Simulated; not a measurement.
**AsHF2 (singlet): PBE, r2SCAN, PBE0, B3LYP, wB97M-V, B2PLYP, RPA-PBE over displaced geometries, cc-pVDZ**

How well do these functionals follow the top wave-function level for AsHF2 (singlet) over displaced geometries?

Computed with an electronic-structure code, Gaussian basis. Level: cc-pVDZ, all electrons in the functionals, frozen cores in the correlation of double hybrids and RPA.

To be run: PBE, r2SCAN, PBE0, B3LYP, wB97M-V, B2PLYP, RPA-PBE, at charge 0, singlet; displaced geometry v1; displaced geometry v2.

19 further runs of the same task are left out: 6 for a known fault of the program, 4 that didn't finish, 9 set aside as unsound or not needed.

### Step 1. What is computed

The geometry is a PBE0/def2-TZVP stationary point (not a proven minimum). No spin-orbit coupling is included. The filled d shell of As may be among the frozen orbitals whatever the setting's name suggests; the logs give the count.

4 atoms, charge 0, spin multiplicity 1.

Atoms are counted from 1 here; the program's logs count them from 0.

Bond lengths: As1–F2 1.733 Å, As1–F3 1.733 Å, As1–H4 1.540 Å. Angles: F2–As1–F3 97.1°, F2–As1–H4 93.8°, F3–As1–H4 93.8°.

No dispersion term is added; wB97M-V holds VV10 nonlocal correlation. B3LYP takes the VWN-RPA correlation.

The geometry shown and the zero of energy belong to the point charge 0, singlet. The yardstick, RCCSDT(Q), and other wave-function levels (R restricted, U unrestricted, valence and pair active spaces) come from earlier runs.

### Step 2. PBE, charge 0, singlet

The input, in.yaml:

```yaml
crystal:
  periodic: [false, false, false]
  atoms:
    - {symbol: As, position_ang: [0.037486, -0.379715, 0.000000]}
    - {symbol: F, position_ang: [-0.034604, 0.765477, -1.298208]}
    - {symbol: F, position_ang: [-0.034605, 0.765478, 1.298207]}
    - {symbol: H, position_ang: [-1.481855, -0.631800, 0.000000]}
basis:
  gaussian: {orbitals: cc-pVDZ}
hamiltonian: {xc: {name: PBE}}
output: {orbitals: {seedname: orbitals}}
```

The run is started by

```console
$ dft run in.yaml --threads 1 --pin off --events-out ev --progress --plain --max-ram 2393MiB
```

Standard output:

```text
Functional definition: PBE
  name "PBE"
  cite "Perdew, Burke & Ernzerhof, Phys. Rev. Lett. 77, 3865 (1996) doi:10.1103/PhysRevLett.77.3865"
  parent pbe
  parameter kappa = 0.804
  parameter beta = 0.06672455060314922
  exchange = pbe_x(kappa = kappa, mu = beta*pi^2/3)
  correlation = pbe_c(beta = beta)
697 factors; their error is unknown
mean field evaluation 1: about -66274.0782 eV, gradient 4.3e1 eV
mean field evaluation 2: about -66258.7860 eV, gradient 1.1e2 eV
mean field evaluation 4: about -66276.9762 eV, gradient 2.9e0 eV
mean field evaluation 8: about -66276.9779 eV, gradient 2.0e-2 eV
mean field -66276.97788116 eV, -2435.6340129835 hartree, gradient 2.2e-5 eV, S^2 0.000000; 0 other end points of the search recorded, 0 dependent functions left out
reference -66276.97790127 eV, -2435.6340137225 hartree; 26, 26 occupied and 34, 34 virtual orbitals, 697 factors
Total energy: -66276.97790127 eV, -2435.6340137225 hartree
```

Wall time 2.4 s (1 thread of Intel Xeon at 2.50GHz, shared host).

### Step 3. PBE, displaced geometry v1

The input, in.yaml:

```yaml
crystal:
  periodic: [false, false, false]
  atoms:
    - {symbol: As, position_ang: [0.030257, -0.384048, 0.011038]}
    - {symbol: F, position_ang: [-0.042666, 0.745001, -1.298323]}
    - {symbol: F, position_ang: [0.005297, 0.804312, 1.255479]}
    - {symbol: H, position_ang: [-1.544730, -0.655780, -0.012926]}
basis:
  gaussian: {orbitals: cc-pVDZ}
hamiltonian: {xc: {name: PBE}}
output: {orbitals: {seedname: orbitals}}
```

Launched as before.

Standard output:

```text
Functional definition: PBE
  name "PBE"
  cite "Perdew, Burke & Ernzerhof, Phys. Rev. Lett. 77, 3865 (1996) doi:10.1103/PhysRevLett.77.3865"
  parent pbe
  parameter kappa = 0.804
  parameter beta = 0.06672455060314922
  exchange = pbe_x(kappa = kappa, mu = beta*pi^2/3)
  correlation = pbe_c(beta = beta)
697 factors; their error is unknown
mean field evaluation 1: about -66274.0395 eV, gradient 4.3e1 eV
mean field evaluation 2: about -66258.5821 eV, gradient 1.1e2 eV
mean field evaluation 4: about -66276.9419 eV, gradient 3.4e0 eV
mean field evaluation 8: about -66276.9534 eV, gradient 7.1e-2 eV
mean field -66276.95338109 eV, -2435.6331126226 hartree, gradient 3.6e-5 eV, S^2 0.000000; 0 other end points of the search recorded, 0 dependent functions left out
reference -66276.95340144 eV, -2435.6331133705 hartree; 26, 26 occupied and 34, 34 virtual orbitals, 697 factors
Total energy: -66276.95340144 eV, -2435.6331133705 hartree
```

Wall time 2.1 s (1 thread of Intel Xeon at 2.50GHz, shared host).

From charge 0, singlet: +24.5 meV.

### Step 4. PBE, displaced geometry v2

The input, in.yaml:

```yaml
crystal:
  periodic: [false, false, false]
  atoms:
    - {symbol: As, position_ang: [0.079743, -0.376399, -0.002694]}
    - {symbol: F, position_ang: [-0.157221, 0.777166, -1.289308]}
    - {symbol: F, position_ang: [-0.080602, 0.744744, 1.298927]}
    - {symbol: H, position_ang: [-1.444743, -0.707804, 0.018934]}
basis:
  gaussian: {orbitals: cc-pVDZ}
hamiltonian: {xc: {name: PBE}}
output: {orbitals: {seedname: orbitals}}
```

Launched as before.

Standard output:

```text
Functional definition: PBE
  name "PBE"
  cite "Perdew, Burke & Ernzerhof, Phys. Rev. Lett. 77, 3865 (1996) doi:10.1103/PhysRevLett.77.3865"
  parent pbe
  parameter kappa = 0.804
  parameter beta = 0.06672455060314922
  exchange = pbe_x(kappa = kappa, mu = beta*pi^2/3)
  correlation = pbe_c(beta = beta)
697 factors; their error is unknown
mean field evaluation 1: about -66273.9856 eV, gradient 4.3e1 eV
mean field evaluation 2: about -66257.8499 eV, gradient 1.1e2 eV
mean field evaluation 4: about -66276.9479 eV, gradient 4.3e0 eV
mean field evaluation 8: about -66276.9665 eV, gradient 7.2e-2 eV
mean field -66276.96647815 eV, -2435.6335939306 hartree, gradient 4.4e-5 eV, S^2 0.000000; 0 other end points of the search recorded, 0 dependent functions left out
reference -66276.96649827 eV, -2435.6335946700 hartree; 26, 26 occupied and 34, 34 virtual orbitals, 697 factors
Total energy: -66276.96649827 eV, -2435.6335946700 hartree
```

It took 1.9 s on 1 thread of Intel Xeon at 2.50GHz, shared host.

From charge 0, singlet: +11.4 meV.

### Step 5. r2SCAN, charge 0, singlet

The input, in.yaml:

```yaml
crystal:
  periodic: [false, false, false]
  atoms:
    - {symbol: As, position_ang: [0.037486, -0.379715, 0.000000]}
    - {symbol: F, position_ang: [-0.034604, 0.765477, -1.298208]}
    - {symbol: F, position_ang: [-0.034605, 0.765478, 1.298207]}
    - {symbol: H, position_ang: [-1.481855, -0.631800, 0.000000]}
basis:
  gaussian: {orbitals: cc-pVDZ}
hamiltonian: {xc: {name: r2SCAN}}
```

The command is unchanged.

Standard output:

```text
Functional definition: r2SCAN
  name "r2SCAN"
  cite "Furness, Kaplan, Ning, Perdew & Sun, J. Phys. Chem. Lett. 11, 8208 (2020) doi:10.1021/acs.jpclett.0c02405"
  cite "Furness, Kaplan, Ning, Perdew & Sun, J. Phys. Chem. Lett. 11, 9248 (2020) doi:10.1021/acs.jpclett.0c03077"
  parent r2scan
  parameter k0 = 0.174
  parameter k1 = 0.065
  parameter a1 = 4.9479
  exchange = r2scan_x(k0 = k0, k1 = k1, a1 = a1)
  correlation = r2scan_c
697 factors; their error is unknown
mean field evaluation 1: about -66286.1342 eV, gradient 4.1e1 eV
mean field evaluation 2: about -66276.0374 eV, gradient 8.8e1 eV
mean field evaluation 4: about -66288.7439 eV, gradient 1.8e0 eV
mean field evaluation 8: about -66288.7328 eV, gradient 4.4e-3 eV
mean field -66288.73277906 eV, -2436.0659975135 hartree, gradient 1.2e-5 eV, S^2 0.000000; 0 other end points of the search recorded, 0 dependent functions left out
reference -66288.73278463 eV, -2436.0659977181 hartree; 26, 26 occupied and 34, 34 virtual orbitals, 697 factors
Total energy: -66288.73278463 eV, -2436.0659977181 hartree
```

Wall time 5.5 s (1 thread of Intel Xeon at 2.50GHz, shared host).

### Step 6. r2SCAN, displaced geometry v1

The input, in.yaml:

```yaml
crystal:
  periodic: [false, false, false]
  atoms:
    - {symbol: As, position_ang: [0.030257, -0.384048, 0.011038]}
    - {symbol: F, position_ang: [-0.042666, 0.745001, -1.298323]}
    - {symbol: F, position_ang: [0.005297, 0.804312, 1.255479]}
    - {symbol: H, position_ang: [-1.544730, -0.655780, -0.012926]}
basis:
  gaussian: {orbitals: cc-pVDZ}
hamiltonian: {xc: {name: r2SCAN}}
output: {forces: true}
```

Launched as before.

Standard output (excerpt; [...] marks lines left out):

```text
Functional definition: r2SCAN
  name "r2SCAN"
  cite "Furness, Kaplan, Ning, Perdew & Sun, J. Phys. Chem. Lett. 11, 8208 (2020) doi:10.1021/acs.jpclett.0c02405"
  cite "Furness, Kaplan, Ning, Perdew & Sun, J. Phys. Chem. Lett. 11, 9248 (2020) doi:10.1021/acs.jpclett.0c03077"
  parent r2scan
[...]
697 factors; their error is unknown
[...]
mean field -66288.69644938 eV, -2436.0646624223 hartree, gradient 4.6e-5 eV, S^2 0.000000; 0 other end points of the search recorded, 0 dependent functions left out
[...]
reference -66288.69645500 eV, -2436.0646626290 hartree; 26, 26 occupied and 34, 34 virtual orbitals, 697 factors
Total energy: -66288.69645500 eV, -2436.0646626290 hartree
Atom 0 at     0.030257    -0.384048     0.011038 Å, force    -0.585479    -1.369517    -0.298621 eV/Å
Atom 1 at    -0.042666     0.745001    -1.298323 Å, force     0.030233     0.522422    -0.777785 eV/Å
Atom 2 at     0.005297     0.804312     1.255479 Å, force    -0.098478     0.717232     0.942439 eV/Å
Atom 3 at    -1.544730    -0.655780    -0.012926 Å, force     0.653725     0.129863     0.133966 eV/Å
Dipole moment:    -0.010562    -0.462201     0.024369 e Å
```

It took 5.5 s on 1 thread of Intel Xeon at 2.50GHz, shared host.

From charge 0, singlet: +36.3 meV.

### Step 7. r2SCAN, displaced geometry v2

The input, in.yaml:

```yaml
crystal:
  periodic: [false, false, false]
  atoms:
    - {symbol: As, position_ang: [0.079743, -0.376399, -0.002694]}
    - {symbol: F, position_ang: [-0.157221, 0.777166, -1.289308]}
    - {symbol: F, position_ang: [-0.080602, 0.744744, 1.298927]}
    - {symbol: H, position_ang: [-1.444743, -0.707804, 0.018934]}
basis:
  gaussian: {orbitals: cc-pVDZ}
hamiltonian: {xc: {name: r2SCAN}}
output: {forces: true}
```

Launched as before.

Standard output (excerpt; [...] marks lines left out):

```text
Functional definition: r2SCAN
  name "r2SCAN"
  cite "Furness, Kaplan, Ning, Perdew & Sun, J. Phys. Chem. Lett. 11, 8208 (2020) doi:10.1021/acs.jpclett.0c02405"
  cite "Furness, Kaplan, Ning, Perdew & Sun, J. Phys. Chem. Lett. 11, 9248 (2020) doi:10.1021/acs.jpclett.0c03077"
  parent r2scan
[...]
697 factors; their error is unknown
[...]
mean field -66288.71607077 eV, -2436.0653834953 hartree, gradient 4.5e-5 eV, S^2 0.000000; 0 other end points of the search recorded, 0 dependent functions left out
[...]
reference -66288.71607637 eV, -2436.0653837009 hartree; 26, 26 occupied and 34, 34 virtual orbitals, 697 factors
Total energy: -66288.71607637 eV, -2436.0653837009 hartree
Atom 0 at     0.079743    -0.376399    -0.002694 Å, force    -0.476100    -0.797826    -0.437300 eV/Å
Atom 1 at    -0.157221     0.777166    -1.289308 Å, force     0.146626     0.357116    -0.487014 eV/Å
Atom 2 at    -0.080602     0.744744     1.298927 Å, force     0.085131     0.689145     0.895174 eV/Å
Atom 3 at    -1.444743    -0.707804     0.018934 Å, force     0.244343    -0.248434     0.029141 eV/Å
Dipole moment:     0.048005    -0.477914     0.011182 e Å
```

Wall time 4.3 s (1 thread of Intel Xeon at 2.50GHz, shared host).

From charge 0, singlet: +16.7 meV.

### Step 8. PBE0, charge 0, singlet

The input, in.yaml:

```yaml
crystal:
  periodic: [false, false, false]
  atoms:
    - {symbol: As, position_ang: [0.037486, -0.379715, 0.000000]}
    - {symbol: F, position_ang: [-0.034604, 0.765477, -1.298208]}
    - {symbol: F, position_ang: [-0.034605, 0.765478, 1.298207]}
    - {symbol: H, position_ang: [-1.481855, -0.631800, 0.000000]}
basis:
  gaussian: {orbitals: cc-pVDZ}
hamiltonian: {xc: {name: PBE0}}
output: {orbitals: {seedname: orbitals}}
```

Same command.

Standard output:

```text
Functional definition: PBE0
  name "PBE0"
  cite "Adamo & Barone, J. Chem. Phys. 110, 6158 (1999) doi:10.1063/1.478522"
  cite "Perdew, Burke & Ernzerhof, Phys. Rev. Lett. 77, 3865 (1996) doi:10.1103/PhysRevLett.77.3865"
  parent pbe
  parameter a = 0.25
  parameter kappa = 0.804
  parameter beta = 0.06672455060314922
  exchange = (1 - a)*pbe_x(kappa = kappa, mu = beta*pi^2/3) + a*exact_x
  correlation = pbe_c(beta = beta)
630 factors; integrals over basis functions are off by at most 1.0e-3 eV
mean field evaluation 1: about -66276.1183 eV, gradient 4.0e1 eV
mean field evaluation 2: about -66271.3333 eV, gradient 6.8e1 eV
mean field evaluation 4: about -66278.6280 eV, gradient 7.0e-1 eV
mean field evaluation 8: about -66278.6619 eV, gradient 2.3e-2 eV
mean field evaluation 16: about -66278.6619 eV, gradient 5.0e-6 eV
mean field -66278.66190826 eV, -2435.6958998381 hartree, gradient 4.9e-6 eV, S^2 0.000000; 0 other end points of the search recorded, 0 dependent functions left out
reference -66278.66192308 eV, -2435.6959003827 hartree; 26, 26 occupied and 34, 34 virtual orbitals, 630 factors
Total energy: -66278.66192308 eV, -2435.6959003827 hartree
```

Wall time 4.1 s (1 thread of Intel Xeon at 2.50GHz, shared host).

### Step 9. PBE0, displaced geometry v1

The input, in.yaml:

```yaml
crystal:
  periodic: [false, false, false]
  atoms:
    - {symbol: As, position_ang: [0.030257, -0.384048, 0.011038]}
    - {symbol: F, position_ang: [-0.042666, 0.745001, -1.298323]}
    - {symbol: F, position_ang: [0.005297, 0.804312, 1.255479]}
    - {symbol: H, position_ang: [-1.544730, -0.655780, -0.012926]}
basis:
  gaussian: {orbitals: cc-pVDZ}
hamiltonian: {xc: {name: PBE0}}
output: {forces: true, orbitals: {seedname: orbitals}}
```

The command is unchanged.

Standard output (excerpt; [...] marks lines left out):

```text
Functional definition: PBE0
  name "PBE0"
  cite "Adamo & Barone, J. Chem. Phys. 110, 6158 (1999) doi:10.1063/1.478522"
  cite "Perdew, Burke & Ernzerhof, Phys. Rev. Lett. 77, 3865 (1996) doi:10.1103/PhysRevLett.77.3865"
  parent pbe
[...]
631 factors; integrals over basis functions are off by at most 1.1e-3 eV
[...]
mean field -66278.62404305 eV, -2435.6945083173 hartree, gradient 4.4e-5 eV, S^2 0.000000; 0 other end points of the search recorded, 0 dependent functions left out
[...]
reference -66278.62405805 eV, -2435.6945088683 hartree; 26, 26 occupied and 34, 34 virtual orbitals, 631 factors
Total energy: -66278.62405805 eV, -2435.6945088683 hartree
Atom 0 at     0.030257    -0.384048     0.011038 Å, force    -0.677882    -1.153907    -0.307312 eV/Å
Atom 1 at    -0.042666     0.745001    -1.298323 Å, force     0.041817     0.413931    -0.664878 eV/Å
Atom 2 at     0.005297     0.804312     1.255479 Å, force    -0.091227     0.604384     0.836755 eV/Å
Atom 3 at    -1.544730    -0.655780    -0.012926 Å, force     0.727293     0.135592     0.135435 eV/Å
Dipole moment:    -0.014120    -0.489625     0.025099 e Å
```

Wall time 4.7 s (1 thread of Intel Xeon at 2.50GHz, shared host).

From charge 0, singlet: +37.9 meV.

The fields below are evaluated on a grid from the run's orbitals.

Frontier orbitals at PBE0/cc-pVDZ, with the share of their density that lies nearest to each atom:

```
orbital  energy (eV)                                    lies on
 HOMO-1       -11.10                  F2 47 %; F3 26 %; H4 15 %
   HOMO        -8.20  As1 46 %; H4 28 %; F2, F3 about 13 % each
   LUMO        -0.82  As1 57 %; F2, F3 about 16 % each; H4 11 %
```

ELF in a plane through or near 3 of the atoms.

Ten even steps from '0' (0.00) to '9' (1.00):
```
0000000000000000000000000000
0000000000000000000000000000
0000000000000000000000000000
0000000000000000000000000000
0000000001111000000000000000
0000000245664200011100000000
0000002578887400255542000000
0000013686257412688874200000
0000013688776314762686310000
0000001356643113676886310000
0000000122222222478875200000
0000000000257653124442000000
0000000015899996200000000000
0000000159999999500000000000
0000000169999999620000000000
0000000026999998410000000000
0000000002578875100000000000
0000000000011200000000000000
0000000000000000000000000000
0000000000000000000000000000
```
The map spans 8.0 Å across and 7.9 Å up, centred on the molecule. Atoms in the plane (x, y in Å): F2 (-1.1, 1.0), F3 (1.4, 0.4), H4 (-0.3, -1.3).

On the surface of density 0.002 e/bohr³ the electrostatic potential runs from -1.05 V near F2 to 2.13 V near As1.

### Step 10. PBE0, displaced geometry v2

The input, in.yaml:

```yaml
crystal:
  periodic: [false, false, false]
  atoms:
    - {symbol: As, position_ang: [0.079743, -0.376399, -0.002694]}
    - {symbol: F, position_ang: [-0.157221, 0.777166, -1.289308]}
    - {symbol: F, position_ang: [-0.080602, 0.744744, 1.298927]}
    - {symbol: H, position_ang: [-1.444743, -0.707804, 0.018934]}
basis:
  gaussian: {orbitals: cc-pVDZ}
hamiltonian: {xc: {name: PBE0}}
output: {forces: true, orbitals: {seedname: orbitals}}
```

Same command.

Standard output (excerpt; [...] marks lines left out):

```text
Functional definition: PBE0
  name "PBE0"
  cite "Adamo & Barone, J. Chem. Phys. 110, 6158 (1999) doi:10.1063/1.478522"
  cite "Perdew, Burke & Ernzerhof, Phys. Rev. Lett. 77, 3865 (1996) doi:10.1103/PhysRevLett.77.3865"
  parent pbe
[...]
630 factors; integrals over basis functions are off by at most 1.0e-3 eV
[...]
mean field -66278.64257943 eV, -2435.6951895165 hartree, gradient 4.7e-5 eV, S^2 0.000000; 0 other end points of the search recorded, 0 dependent functions left out
[...]
reference -66278.64259427 eV, -2435.6951900620 hartree; 26, 26 occupied and 34, 34 virtual orbitals, 630 factors
Total energy: -66278.64259427 eV, -2435.6951900620 hartree
Atom 0 at     0.079743    -0.376399    -0.002694 Å, force    -0.580081    -0.581201    -0.437287 eV/Å
Atom 1 at    -0.157221     0.777166    -1.289308 Å, force     0.174060     0.243521    -0.372800 eV/Å
Atom 2 at    -0.080602     0.744744     1.298927 Å, force     0.105584     0.580653     0.781890 eV/Å
Atom 3 at    -1.444743    -0.707804     0.018934 Å, force     0.300437    -0.242974     0.028198 eV/Å
Dipole moment:     0.049068    -0.505063     0.011232 e Å
```

It took 4.8 s on 1 thread of Intel Xeon at 2.50GHz, shared host.

From charge 0, singlet: +19.3 meV.

### Step 11. B3LYP, charge 0, singlet

The input, in.yaml:

```yaml
crystal:
  periodic: [false, false, false]
  atoms:
    - {symbol: As, position_ang: [0.037486, -0.379715, 0.000000]}
    - {symbol: F, position_ang: [-0.034604, 0.765477, -1.298208]}
    - {symbol: F, position_ang: [-0.034605, 0.765478, 1.298207]}
    - {symbol: H, position_ang: [-1.481855, -0.631800, 0.000000]}
basis:
  gaussian: {orbitals: cc-pVDZ}
hamiltonian: {xc: {name: B3LYP}}
```

Launched as before.

Standard output (excerpt; [...] marks lines left out):

```text
Functional definition: B3LYP
  name "B3LYP"
  cite "Stephens, Devlin, Chabalowski & Frisch, J. Phys. Chem. 98, 11623 (1994) doi:10.1021/j100096a001"
  cite "Becke, Phys. Rev. A 38, 3098 (1988) doi:10.1103/PhysRevA.38.3098"
  cite "Lee, Yang & Parr, Phys. Rev. B 37, 785 (1988) doi:10.1103/PhysRevB.37.785"
  cite "Vosko, Wilk & Nusair, Can. J. Phys. 58, 1200 (1980) doi:10.1139/p80-159"
[...]
630 factors; integrals over basis functions are off by at most 1.0e-3 eV
[...]
mean field -66292.33313987 eV, -2436.1983083330 hartree, gradient 6.5e-6 eV, S^2 0.000000; 0 other end points of the search recorded, 0 dependent functions left out
reference -66292.33329368 eV, -2436.1983139853 hartree; 26, 26 occupied and 34, 34 virtual orbitals, 630 factors
Total energy: -66292.33329368 eV, -2436.1983139853 hartree
```

Wall time 4.3 s (1 thread of Intel Xeon at 2.50GHz, shared host).

### Step 12. B3LYP, displaced geometry v1

The input, in.yaml:

```yaml
crystal:
  periodic: [false, false, false]
  atoms:
    - {symbol: As, position_ang: [0.030257, -0.384048, 0.011038]}
    - {symbol: F, position_ang: [-0.042666, 0.745001, -1.298323]}
    - {symbol: F, position_ang: [0.005297, 0.804312, 1.255479]}
    - {symbol: H, position_ang: [-1.544730, -0.655780, -0.012926]}
basis:
  gaussian: {orbitals: cc-pVDZ}
hamiltonian: {xc: {name: B3LYP}}
```

Same command.

Standard output (excerpt; [...] marks lines left out):

```text
Functional definition: B3LYP
  name "B3LYP"
  cite "Stephens, Devlin, Chabalowski & Frisch, J. Phys. Chem. 98, 11623 (1994) doi:10.1021/j100096a001"
  cite "Becke, Phys. Rev. A 38, 3098 (1988) doi:10.1103/PhysRevA.38.3098"
  cite "Lee, Yang & Parr, Phys. Rev. B 37, 785 (1988) doi:10.1103/PhysRevB.37.785"
  cite "Vosko, Wilk & Nusair, Can. J. Phys. 58, 1200 (1980) doi:10.1139/p80-159"
[...]
631 factors; integrals over basis functions are off by at most 1.1e-3 eV
[...]
mean field -66292.29960261 eV, -2436.1970758612 hartree, gradient 3.3e-5 eV, S^2 0.000000; 0 other end points of the search recorded, 0 dependent functions left out
reference -66292.29975836 eV, -2436.1970815849 hartree; 26, 26 occupied and 34, 34 virtual orbitals, 631 factors
Total energy: -66292.29975836 eV, -2436.1970815849 hartree
```

Wall time 3.7 s (1 thread of Intel Xeon at 2.50GHz, shared host).

From charge 0, singlet: +33.5 meV.

### Step 13. B3LYP, displaced geometry v2

The input, in.yaml:

```yaml
crystal:
  periodic: [false, false, false]
  atoms:
    - {symbol: As, position_ang: [0.079743, -0.376399, -0.002694]}
    - {symbol: F, position_ang: [-0.157221, 0.777166, -1.289308]}
    - {symbol: F, position_ang: [-0.080602, 0.744744, 1.298927]}
    - {symbol: H, position_ang: [-1.444743, -0.707804, 0.018934]}
basis:
  gaussian: {orbitals: cc-pVDZ}
hamiltonian: {xc: {name: B3LYP}}
```

Same command.

Standard output (excerpt; [...] marks lines left out):

```text
Functional definition: B3LYP
  name "B3LYP"
  cite "Stephens, Devlin, Chabalowski & Frisch, J. Phys. Chem. 98, 11623 (1994) doi:10.1021/j100096a001"
  cite "Becke, Phys. Rev. A 38, 3098 (1988) doi:10.1103/PhysRevA.38.3098"
  cite "Lee, Yang & Parr, Phys. Rev. B 37, 785 (1988) doi:10.1103/PhysRevB.37.785"
  cite "Vosko, Wilk & Nusair, Can. J. Phys. 58, 1200 (1980) doi:10.1139/p80-159"
[...]
630 factors; integrals over basis functions are off by at most 1.0e-3 eV
[...]
mean field -66292.31536604 eV, -2436.1976551568 hartree, gradient 1.4e-5 eV, S^2 0.000000; 0 other end points of the search recorded, 0 dependent functions left out
reference -66292.31552005 eV, -2436.1976608166 hartree; 26, 26 occupied and 34, 34 virtual orbitals, 630 factors
Total energy: -66292.31552005 eV, -2436.1976608166 hartree
```

Wall time 3.7 s (1 thread of Intel Xeon at 2.50GHz, shared host).

From charge 0, singlet: +17.8 meV.

(Continued in part 2 of 2.)
